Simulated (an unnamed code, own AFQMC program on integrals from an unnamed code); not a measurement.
# WB+ (triplet): AFQMC on the coupled-cluster ladder, def2-SVP

How near does AFQMC come to the top of the ladder for WB+ (triplet)?

Method: def2-SVP, frozen cores; program: unnamed code, Gaussian basis, and an in-house AFQMC program on its integrals; all values are calculated.

Plan: PBE (unrestricted); r2SCAN (unrestricted); PBE0 (unrestricted); B3LYP (unrestricted); wB97M-V (unrestricted); B2PLYP (unrestricted); CCSD(T) on UHF; CCSDT(Q) on UHF; CCSD(T) on UHF; MP2 on UHF; Phaseless AFQMC, CISD trial on UHF; CCSD(T) on ROHF; CCSDT(Q) on ROHF; Phaseless AFQMC, CISD trial on ROHF; Phaseless AFQMC, single-determinant trial on ROHF; Free-projection AFQMC, CISD trial on ROHF.

6 further runs of the same task are left out: 6 that didn't finish.

### Step 1. The system

The geometry is a PBE0/def2-TZVP stationary point (not a proven minimum) of the parent state, kept for this charge and spin. No spin-orbit coupling is included. Elements past krypton take def2 core potentials.

2 atoms, charge 1, spin multiplicity 3.

Atoms are counted from 1 here; the program's logs count them from 0.

Bond lengths: W1–B2 1.756 Å.

Coordinates:

```xyz
2
charge 1, multiplicity 3
W     0.0000    0.0000    0.0000
B     0.0000    0.0000    1.7562
```

### Step 2. PBE (unrestricted)

in.yaml reads:

```yaml
crystal:
  periodic: [false, false, false]
  atoms:
    - {symbol: W, position_ang: [0.000000, 0.000000, 0.000000]}
    - {symbol: B, position_ang: [0.000000, 0.000000, 1.756200]}
basis:
  gaussian: {orbitals: def2-SVP}
total_charge: 1
magnetization: {spin_polarized: true, initial_magnetization: 2}
hamiltonian: {xc: {name: PBE}}
output: {orbitals: {seedname: orbitals}}
```

Command:

```
> dft run in.yaml --threads 1 --pin off --events-out ev --progress --plain --max-ram 1843MiB
```

Log:

```text
Functional definition: PBE
  name "PBE"
  cite "Perdew, Burke & Ernzerhof, Phys. Rev. Lett. 77, 3865 (1996) doi:10.1103/PhysRevLett.77.3865"
  parent pbe
  parameter kappa = 0.804
  parameter beta = 0.06672455060314922
  exchange = pbe_x(kappa = kappa, mu = beta*pi^2/3)
  correlation = pbe_c(beta = beta)
461 factors; their error is unknown
mean field evaluation 1: about -2478.8430 eV, gradient 3.4e1 eV
mean field evaluation 2: about -2458.6771 eV, gradient 6.0e1 eV
mean field evaluation 4: about -2482.6786 eV, gradient 2.3e1 eV
mean field evaluation 8: about -2485.9749 eV, gradient 8.6e-2 eV
mean field evaluation 16: about -2485.9468 eV, gradient 2.2e-5 eV
mean field evaluation 32: about -2485.0655 eV, gradient 4.1e0 eV
mean field evaluation 64: about -2485.9468 eV, gradient 4.5e-6 eV
mean field evaluation 96: about -2485.8430 eV, gradient 7.9e-1 eV
mean field evaluation 128: about -2484.5813 eV, gradient 2.1e0 eV
mean field evaluation 160: about -2485.6807 eV, gradient 1.0e0 eV
mean field -2485.94679387 eV, -91.3568596394 hartree, gradient 2.7e-6 eV, S^2 2.010798; 8 other end points of the search recorded, 0 dependent functions left out
reference -2485.94683075 eV, -91.3568609949 hartree; 10, 8 occupied and 36, 38 virtual orbitals, 461 factors
Total energy: -2485.94683075 eV, -91.3568609949 hartree
```

Wall time 13 s (1 thread of Arm Neoverse V1, shared host); peak memory 0.34 GiB.

From the report: ⟨S²⟩ of the determinant 2.011 (pure triplet: 2.00).

### Step 3. r2SCAN (unrestricted)

Changes to in.yaml since step 2:

```diff
@@ -9,3 +9,2 @@
 magnetization: {spin_polarized: true, initial_magnetization: 2}
-hamiltonian: {xc: {name: PBE}}
-output: {orbitals: {seedname: orbitals}}
+hamiltonian: {xc: {name: r2SCAN}}
```

Launched as before.

Log, shortened:

```text
Functional definition: r2SCAN
  name "r2SCAN"
  cite "Furness, Kaplan, Ning, Perdew & Sun, J. Phys. Chem. Lett. 11, 8208 (2020) doi:10.1021/acs.jpclett.0c02405"
  cite "Furness, Kaplan, Ning, Perdew & Sun, J. Phys. Chem. Lett. 11, 9248 (2020) doi:10.1021/acs.jpclett.0c03077"
  parent r2scan
[...]
461 factors; their error is unknown
[...]
mean field -2486.37181690 eV, -91.3724789477 hartree, gradient 5.9e-6 eV, S^2 2.090879; 19 other end points of the search recorded, 0 dependent functions left out
reference -2486.37183099 eV, -91.3724794656 hartree; 10, 8 occupied and 36, 38 virtual orbitals, 461 factors
Total energy: -2486.37183099 eV, -91.3724794656 hartree
```

It took 65 s on 1 thread of Arm Neoverse V1, shared host; peak memory 0.34 GiB.

From the report: ⟨S²⟩ of the determinant 2.091 (pure triplet: 2.00).

### Step 4. PBE0 (unrestricted)

Changes to in.yaml since step 3:

```diff
@@ -9,2 +9,3 @@
 magnetization: {spin_polarized: true, initial_magnetization: 2}
-hamiltonian: {xc: {name: r2SCAN}}
+hamiltonian: {xc: {name: PBE0}}
+output: {orbitals: {seedname: orbitals}}
```

The command is unchanged.

Log, shortened:

```text
Functional definition: PBE0
  name "PBE0"
  cite "Adamo & Barone, J. Chem. Phys. 110, 6158 (1999) doi:10.1063/1.478522"
  cite "Perdew, Burke & Ernzerhof, Phys. Rev. Lett. 77, 3865 (1996) doi:10.1103/PhysRevLett.77.3865"
  parent pbe
[...]
463 factors; integrals over basis functions are off by at most 6.1e-4 eV
[...]
mean field -2484.66300029 eV, -91.3096810954 hartree, gradient 1.1e-5 eV, S^2 2.019391; 2 other end points of the search recorded, 0 dependent functions left out
reference -2484.66302860 eV, -91.3096821359 hartree; 10, 8 occupied and 36, 38 virtual orbitals, 463 factors
Total energy: -2484.66302860 eV, -91.3096821359 hartree
```

It took 3.4 s on 1 thread of Arm Neoverse V1, shared host; peak memory 0.34 GiB.

From the report: ⟨S²⟩ of the determinant 2.019 (pure triplet: 2.00).

### Step 5. B3LYP (unrestricted)

Changes to in.yaml since step 4:

```diff
@@ -9,3 +9,2 @@
 magnetization: {spin_polarized: true, initial_magnetization: 2}
-hamiltonian: {xc: {name: PBE0}}
-output: {orbitals: {seedname: orbitals}}
+hamiltonian: {xc: {name: B3LYP}}
```

The command is unchanged.

Log, shortened:

```text
Functional definition: B3LYP
  name "B3LYP"
  cite "Stephens, Devlin, Chabalowski & Frisch, J. Phys. Chem. 98, 11623 (1994) doi:10.1021/j100096a001"
  cite "Becke, Phys. Rev. A 38, 3098 (1988) doi:10.1103/PhysRevA.38.3098"
  cite "Lee, Yang & Parr, Phys. Rev. B 37, 785 (1988) doi:10.1103/PhysRevB.37.785"
  cite "Vosko, Wilk & Nusair, Can. J. Phys. 58, 1200 (1980) doi:10.1139/p80-159"
[...]
463 factors; integrals over basis functions are off by at most 6.1e-4 eV
[...]
mean field -2486.67429190 eV, -91.3835946989 hartree, gradient 4.6e-6 eV, S^2 2.012626; 2 other end points of the search recorded, 0 dependent functions left out
reference -2486.67448334 eV, -91.3836017341 hartree; 10, 8 occupied and 36, 38 virtual orbitals, 463 factors
Total energy: -2486.67448334 eV, -91.3836017341 hartree
```

Wall time 3.2 s (1 thread of Arm Neoverse V1, shared host); peak memory 0.34 GiB.

From the report: ⟨S²⟩ of the determinant 2.013 (pure triplet: 2.00).

### Step 6. wB97M-V (unrestricted)

Changes to in.yaml since step 5:

```diff
@@ -9,2 +9,3 @@
 magnetization: {spin_polarized: true, initial_magnetization: 2}
-hamiltonian: {xc: {name: B3LYP}}
+hamiltonian: {xc: {name: wB97M-V}}
+output: {orbitals: {seedname: orbitals}}
```

The command is unchanged.

Log, shortened:

```text
Functional definition: wB97M-V
  name "wB97M-V"
  cite "Mardirossian & Head-Gordon, J. Chem. Phys. 144, 214110 (2016) doi:10.1063/1.4952647"
  cite "Becke, J. Chem. Phys. 107, 8554 (1997) doi:10.1063/1.475007"
  cite "Vydrov & Van Voorhis, J. Chem. Phys. 133, 244103 (2010) doi:10.1063/1.3521275"
  # Of w^i u^j: cxij and so on, Table III.
[...]
  gx(w, u) = 1 - cx + cx01*u + cx10*w
  gss(w, u) = css00 + css04*u^4 + css10*w + css20*w^2 + css43*w^4*u^3
  gos(w, u) = cos00 + cos10*w + (cos20 + cos21*u)*w^2 + (cos60 + cos61*u)*w^6
[...]
      + integral(e_c_pw_mod_opposite_spin*gos(b97_w_opposite, b97_u_opposite)) + vv10(b, c)
476 factors; their error is unknown
121 factors; integrals over basis functions are off by at most 8.0e-4 eV
[...]
mean field -2483.08137109 eV, -91.2515572945 hartree, gradient 1.6e-5 eV, S^2 2.011548; 2 other end points of the search recorded, 0 dependent functions left out
reference -2483.08141532 eV, -91.2515589201 hartree; 10, 8 occupied and 36, 38 virtual orbitals, 476 factors
Total energy: -2483.08141532 eV, -91.2515589201 hartree
```

Wall time 25 s (1 thread of Arm Neoverse V1, shared host); peak memory 0.34 GiB.

From the report: ⟨S²⟩ of the determinant 2.012 (pure triplet: 2.00).

### Step 7. B2PLYP (unrestricted)

Changes to in.yaml since step 6:

```diff
@@ -9,3 +9,3 @@
 magnetization: {spin_polarized: true, initial_magnetization: 2}
-hamiltonian: {xc: {name: wB97M-V}}
-output: {orbitals: {seedname: orbitals}}
+hamiltonian: {xc: {name: B2PLYP}}
+correlation: {electrons: outside_noble_gas}
```

Same command.

Log, shortened:

```text
Functional definition: B2PLYP
  name "B2PLYP"
  cite "Grimme, J. Chem. Phys. 124, 034108 (2006) doi:10.1063/1.2148954"
  cite "Becke, Phys. Rev. A 38, 3098 (1988) doi:10.1103/PhysRevA.38.3098"
  cite "Lee, Yang & Parr, Phys. Rev. B 37, 785 (1988) doi:10.1103/PhysRevB.37.785"
[...]
463 factors; integrals over basis functions are off by at most 6.1e-4 eV
[...]
mean field -2477.89757059 eV, -91.0610561400 hartree, gradient 3.5e-6 eV, S^2 2.055917; 6 other end points of the search recorded, 0 dependent functions left out
5 core orbitals not correlated: weight in the atoms' cores, before any rotation towards them, 0.998 or more for the frozen orbitals, at most 0.002 for the correlated occupied ones
reference -2477.89769263 eV, -91.0610606249 hartree; 5, 3 occupied and 36, 38 virtual orbitals, 463 factors
second order -7.25838788 eV of doubles, -0.00000000 eV of singles
Total energy: -2479.85745736 eV, -91.1330806502 hartree
```

Wall time 9 s (1 thread of Arm Neoverse V1, shared host); peak memory 0.34 GiB.

From the report: ⟨S²⟩ of the determinant 2.056 (pure triplet: 2.00).

### Step 8. CCSD(T) on UHF

Changes to in.yaml since step 7:

```diff
@@ -9,3 +9,2 @@
 magnetization: {spin_polarized: true, initial_magnetization: 2}
-hamiltonian: {xc: {name: B2PLYP}}
-correlation: {electrons: outside_noble_gas}
+correlation: {method: ccsd_t, electrons: outside_noble_gas, hamiltonian_folder: ham}
```

Launched as before.

Log, shortened:

```text
Functional definition: HF
  name "HF"
  cite "Fock, Z. Phys. 61, 126 (1930) doi:10.1007/BF01340294"
  parent pbe
[...]
463 factors; integrals over basis functions are off by at most 6.1e-4 eV
[...]
mean field -2464.42748230 eV, -90.5660395257 hartree, gradient 1.5e-6 eV, S^2 3.135120; 52 other end points of the search recorded, 0 dependent functions left out
determinant -2464.42748230 eV, -90.5660395257 hartree, with singles and doubles -2468.90124387 eV, -90.7304472310 hartree
determinant -2464.32007614 eV, -90.5620924218 hartree, with singles and doubles -2469.33988606 eV, -90.7465670338 hartree
determinant -2464.31388253 eV, -90.5618648110 hartree, with singles and doubles -2468.81022317 eV, -90.7271022817 hartree
determinant -2463.93166903 eV, -90.5478187239 hartree, with singles and doubles -2468.00363312 eV, -90.6974606442 hartree
[...]
determinant -2461.47187157 eV, -90.4574228345 hartree, with singles and doubles -2466.91028629 eV, -90.6572808892 hartree
determinant -2464.42748230 eV, -90.5660395257 hartree, with singles and doubles -2468.92435019 eV, -90.7312963724 hartree
determinant -2464.32007614 eV, -90.5620924218 hartree, with singles and doubles -2469.37711746 eV, -90.7479352627 hartree
determinant -2464.31388253 eV, -90.5618648110 hartree, with singles and doubles -2468.83732677 eV, -90.7280983207 hartree
[...]
5 core orbitals not correlated: weight in the atoms' cores, before any rotation towards them, 0.997 or more for the frozen orbitals, at most 0.002 for the correlated occupied ones
reference -2464.32007426 eV, -90.5620923529 hartree; 5, 3 occupied and 36, 38 virtual orbitals, 463 factors
second order -3.82767907 eV of doubles, -0.00000000 eV of singles
cycle   1  -5.05704707 eV  change   -5.7e-6 eV  update   5.4e-6
perturbative correction -0.29976990 eV, -0.0110163406 hartree
Total energy: -2469.67689123 eV, -90.7589517455 hartree
```

Wall time 24 s (1 thread of Arm Neoverse V1, shared host); peak memory 0.34 GiB.

From the report: ⟨S²⟩ of the determinant 2.850 (pure triplet: 2.00); correlation -5.3568 eV; T1 0.129; largest double amplitude 0.07. The determinant is far from a pure spin state, so its energy mixes those of several spin states (harmless only where they are near-degenerate, as at dissociation).

This run also writes the integrals to the folder ham.

### Step 9. CCSDT(Q) on UHF

Changes to in.yaml since step 8:

```diff
@@ -9,2 +9,2 @@
 magnetization: {spin_polarized: true, initial_magnetization: 2}
-correlation: {method: ccsd_t, electrons: outside_noble_gas, hamiltonian_folder: ham}
+correlation: {method: ccsdt_q, electrons: outside_noble_gas}
```

Same command.

Log, shortened:

```text
Functional definition: HF
  name "HF"
  cite "Fock, Z. Phys. 61, 126 (1930) doi:10.1007/BF01340294"
  parent pbe
[...]
833 factors; integrals over basis functions are off by at most 1.3e-7 eV
[...]
mean field -2464.42750990 eV, -90.5660405398 hartree, gradient 1.1e-6 eV, S^2 3.135118; 53 other end points of the search recorded, 0 dependent functions left out
determinant -2464.42750990 eV, -90.5660405398 hartree, with singles and doubles -2468.90126350 eV, -90.7304479524 hartree
determinant -2464.32010024 eV, -90.5620933076 hartree, with singles and doubles -2469.33990594 eV, -90.7465677647 hartree
determinant -2464.31391024 eV, -90.5618658295 hartree, with singles and doubles -2468.81024396 eV, -90.7271030459 hartree
determinant -2463.93169622 eV, -90.5478197232 hartree, with singles and doubles -2468.00365145 eV, -90.6974613179 hartree
[...]
determinant -2461.47189443 eV, -90.4574236746 hartree, with singles and doubles -2466.91030540 eV, -90.6572815916 hartree
determinant -2464.42750990 eV, -90.5660405398 hartree, with singles and doubles -2468.92437038 eV, -90.7312971145 hartree
determinant -2464.32010024 eV, -90.5620933076 hartree, with singles and doubles -2469.37713597 eV, -90.7479359428 hartree
determinant -2464.31391024 eV, -90.5618658295 hartree, with singles and doubles -2468.83734826 eV, -90.7280991105 hartree
[...]
5 core orbitals not correlated: weight in the atoms' cores, before any rotation towards them, 0.997 or more for the frozen orbitals, at most 0.002 for the correlated occupied ones
reference -2464.32009877 eV, -90.5620932538 hartree; 5, 3 occupied and 36, 38 virtual orbitals, 833 factors
second order -3.82767641 eV of doubles, -0.00000000 eV of singles
cycle   1  -4.03422289 eV  change   -2.1e-1 eV  update   1.4e-1
[...]
cycle  30  -5.45088621 eV  change   -7.0e-7 eV  update   3.1e-7
perturbative correction -0.05373178 eV, -0.0019746063 hartree
Total energy: -2469.82471676 eV, -90.7643842335 hartree
```

Wall time 58 s (1 thread of Arm Neoverse V1, shared host); peak memory 0.34 GiB.

From the report: ⟨S²⟩ of the determinant 2.850 (pure triplet: 2.00); correlation -5.5046 eV; T1 0.145; largest double amplitude 0.08. The determinant is far from a pure spin state, so its energy mixes those of several spin states (harmless only where they are near-degenerate, as at dissociation).

### Step 10. CCSD(T) on UHF

in.yaml reads:

```yaml
crystal:
  periodic: [false, false, false]
  atoms:
    - {symbol: W, position_ang: [0.000000, 0.000000, 0.000000]}
    - {symbol: B, position_ang: [0.000000, 0.000000, 1.756200]}
basis:
  gaussian: {orbitals: def2-TZVPP}
total_charge: 1
magnetization: {spin_polarized: true, initial_magnetization: 2}
correlation: {method: ccsd_t, electrons: outside_noble_gas}
```

The command is unchanged.

Log, shortened:

```text
Functional definition: HF
  name "HF"
  cite "Fock, Z. Phys. 61, 126 (1930) doi:10.1007/BF01340294"
  parent pbe
[...]
565 factors; integrals over basis functions are off by at most 1.0e-3 eV
[...]
mean field -2465.65943069 eV, -90.6113127939 hartree, gradient 1.6e-6 eV, S^2 3.129133; 56 other end points of the search recorded, 0 dependent functions left out
determinant -2465.65943069 eV, -90.6113127939 hartree, with singles and doubles -2471.01267472 eV, -90.8080408835 hartree
determinant -2465.54012235 eV, -90.6069282932 hartree, with singles and doubles -2470.92215955 eV, -90.8047145121 hartree
determinant -2465.49343743 eV, -90.6052126541 hartree, with singles and doubles -2471.40643709 eV, -90.8225113835 hartree
determinant -2465.21061502 eV, -90.5948191222 hartree, with singles and doubles -2470.12532980 eV, -90.7754315590 hartree
[...]
determinant -2462.72704495 eV, -90.5035496056 hartree, with singles and doubles -2469.10913399 eV, -90.7380870518 hartree
determinant -2465.65943069 eV, -90.6113127939 hartree, with singles and doubles -2471.00128558 eV, -90.8076223401 hartree
determinant -2465.54012235 eV, -90.6069282932 hartree, with singles and doubles -2470.91614115 eV, -90.8044933403 hartree
determinant -2465.49343743 eV, -90.6052126541 hartree, with singles and doubles -2471.44322810 eV, -90.8238634282 hartree
5 core orbitals not correlated: weight in the atoms' cores, before any rotation towards them, 0.997 or more for the frozen orbitals, at most 0.002 for the correlated occupied ones
reference -2465.49343743 eV, -90.6052126541 hartree; 5, 3 occupied and 77, 79 virtual orbitals, 565 factors
second order -4.81224703 eV of doubles, -0.00000000 eV of singles
cycle   1  -5.94978903 eV  change    1.6e-6 eV  update   4.0e-6
perturbative correction -0.43467557 eV, -0.0159740324 hartree
Total energy: -2471.87790202 eV, -90.8398374003 hartree
```

It took 89 s on 1 thread of Arm Neoverse V1, shared host; peak memory 0.43 GiB.

From the report: ⟨S²⟩ of the determinant 2.830 (pure triplet: 2.00); correlation -6.3845 eV; T1 0.129; largest double amplitude 0.05. The determinant is far from a pure spin state, so its energy mixes those of several spin states (harmless only where they are near-degenerate, as at dissociation).

### Step 11. MP2 on UHF

in.yaml reads:

```yaml
crystal:
  periodic: [false, false, false]
  atoms:
    - {symbol: W, position_ang: [0.000000, 0.000000, 0.000000]}
    - {symbol: B, position_ang: [0.000000, 0.000000, 1.756200]}
basis:
  gaussian: {orbitals: "def2-QZVPP.json"}
total_charge: 1
magnetization: {spin_polarized: true, initial_magnetization: 2}
correlation: {method: mp2, electrons: outside_noble_gas}
```

The command is unchanged.

Log, shortened:

```text
Functional definition: HF
  name "HF"
  cite "Fock, Z. Phys. 61, 126 (1930) doi:10.1007/BF01340294"
  parent pbe
[...]
857 factors; integrals over basis functions are off by at most 7.4e-4 eV
[...]
mean field -2465.72306948 eV, -90.6136514762 hartree, gradient 7.6e-9 eV, S^2 3.130422; 38 other end points of the search recorded, 0 dependent functions left out
5 core orbitals not correlated: weight in the atoms' cores, before any rotation towards them, 0.995 or more for the frozen orbitals, at most 0.002 for the correlated occupied ones
reference -2465.72306948 eV, -90.6136514762 hartree; 5, 3 occupied and 128, 130 virtual orbitals, 857 factors
second order -5.06623477 eV of doubles, -0.00000000 eV of singles
Total energy: -2470.78930424 eV, -90.7998321698 hartree
```

Wall time 54 s (1 thread of Arm Neoverse V1, shared host); peak memory 0.34 GiB.

From the report: ⟨S²⟩ of the determinant 3.130 (pure triplet: 2.00). The determinant is far from a pure spin state, so its energy mixes those of several spin states (harmless only where they are near-degenerate, as at dissociation).

### Step 12. Phaseless AFQMC, CISD trial on UHF

It reads the integrals that the CCSD(T) run on this determinant wrote.

Command:

```
> afqmc ham --method phaseless --trial cisd --walkers 60 --populations 1 --least-time 40 --time-step 0.005 --steps-per-block 50 --equilibration-blocks 40 --max-blocks 300 --target-error 0.00034 --factor-cut 1e-05 --start spin_pure --seed 1659 --release-times 0.24,0.6,1.2,2,3,4.2 --release-step 0.04 --release-every 4 --taylor-order 6
```

Log:

```text
orbitals 41  electrons 5 3  factors 343 of 463
reference energy -90.56209235 Eh
CCSD correlation -0.18584289 Eh in 19 cycles, weight of the determinant in the CISD state 0.6584
energy of the start -90.709699 Eh
 block  time / (1/Eh)  mean weight  energy / Eh
     1     0.250  0.9995  -90.725157
     2     0.500  1.0010  -90.734770
     3     0.750  1.0006  -90.738432
     4     1.000  1.0012  -90.744286
     5     1.250  0.9999  -90.755850
     6     1.500  0.9986  -90.757040
     7     1.750  1.0004  -90.757655
     8     2.000  1.0004  -90.758642
     9     2.250  0.9994  -90.750947
    10     2.500  1.0015  -90.753654
    17     4.250  0.9990  -90.763708
    25     6.250  0.9981  -90.790499
    33     8.250  0.9999  -90.765552
    41    10.250  1.0002  -90.788504
    49    12.250  0.9978  -90.777591
    57    14.250  1.0000  -90.767220
    65    16.250  1.0006  -90.758737
    73    18.250  0.9995  -90.752408
    81    20.250  0.9998  -90.743163
    89    22.250  1.0003  -90.760910
    97    24.250  0.9986  -90.745279
   105    26.250  1.0013  -90.752424
   113    28.250  1.0011  -90.762716
   121    30.250  0.9998  -90.755944
   129    32.250  0.9978  -90.761316
   137    34.250  1.0003  -90.766382
   145    36.250  1.0006  -90.767041
   153    38.250  1.0004  -90.764965
   161    40.250  1.0004  -90.769669
   169    42.250  1.0013  -90.767921
   177    44.250  1.0001  -90.795094
   185    46.250  0.9978  -90.787856
   193    48.250  1.0005  -90.757153
   201    50.250  1.0026  -90.758814
   209    52.250  1.0016  -90.757496
   217    54.250  1.0020  -90.764246
   225    56.250  0.9993  -90.756181
   233    58.250  1.0019  -90.753883
   241    60.250  0.9981  -90.743290
   249    62.250  1.0007  -90.765896
   257    64.250  1.0007  -90.757776
   265    66.250  1.0016  -90.764770
   273    68.250  0.9985  -90.757184
   281    70.250  1.0006  -90.754150
   289    72.250  1.0004  -90.762124
   297    74.250  0.9875  -90.755843
   305    76.250  0.9995  -90.766746
   313    78.250  0.9982  -90.767653
   321    80.250  0.9975  -90.760516
   329    82.250  0.9967  -90.746676
   337    84.250  1.0024  -90.757551
blocks merged  error / Eh  count
     1  0.000695  300
     2  0.000874  150
     4  0.001089  75
     8  0.001209  37
    16  0.001487  18
    32  0.001616  9
released: time / (1/Eh)  energy / Eh  error  mean overlap
  0.24  -90.761890  0.001437  0.9989
  0.60  -90.762033  0.001452  0.9985
  1.20  -90.761176  0.001428  0.9912
  2.00  -90.760014  0.001805  1.0024
  3.00  -90.762039  0.002024  1.0078
  4.20  -90.767810  0.003216  0.9124
energy -90.761653 +/- 0.001487 Eh
```

Energy -2469.7504 ± 0.0405 eV. The run doesn't count as converged. Caveats: constraint bias not in the error; error above the target.

(Continued in part 2 of 2.)
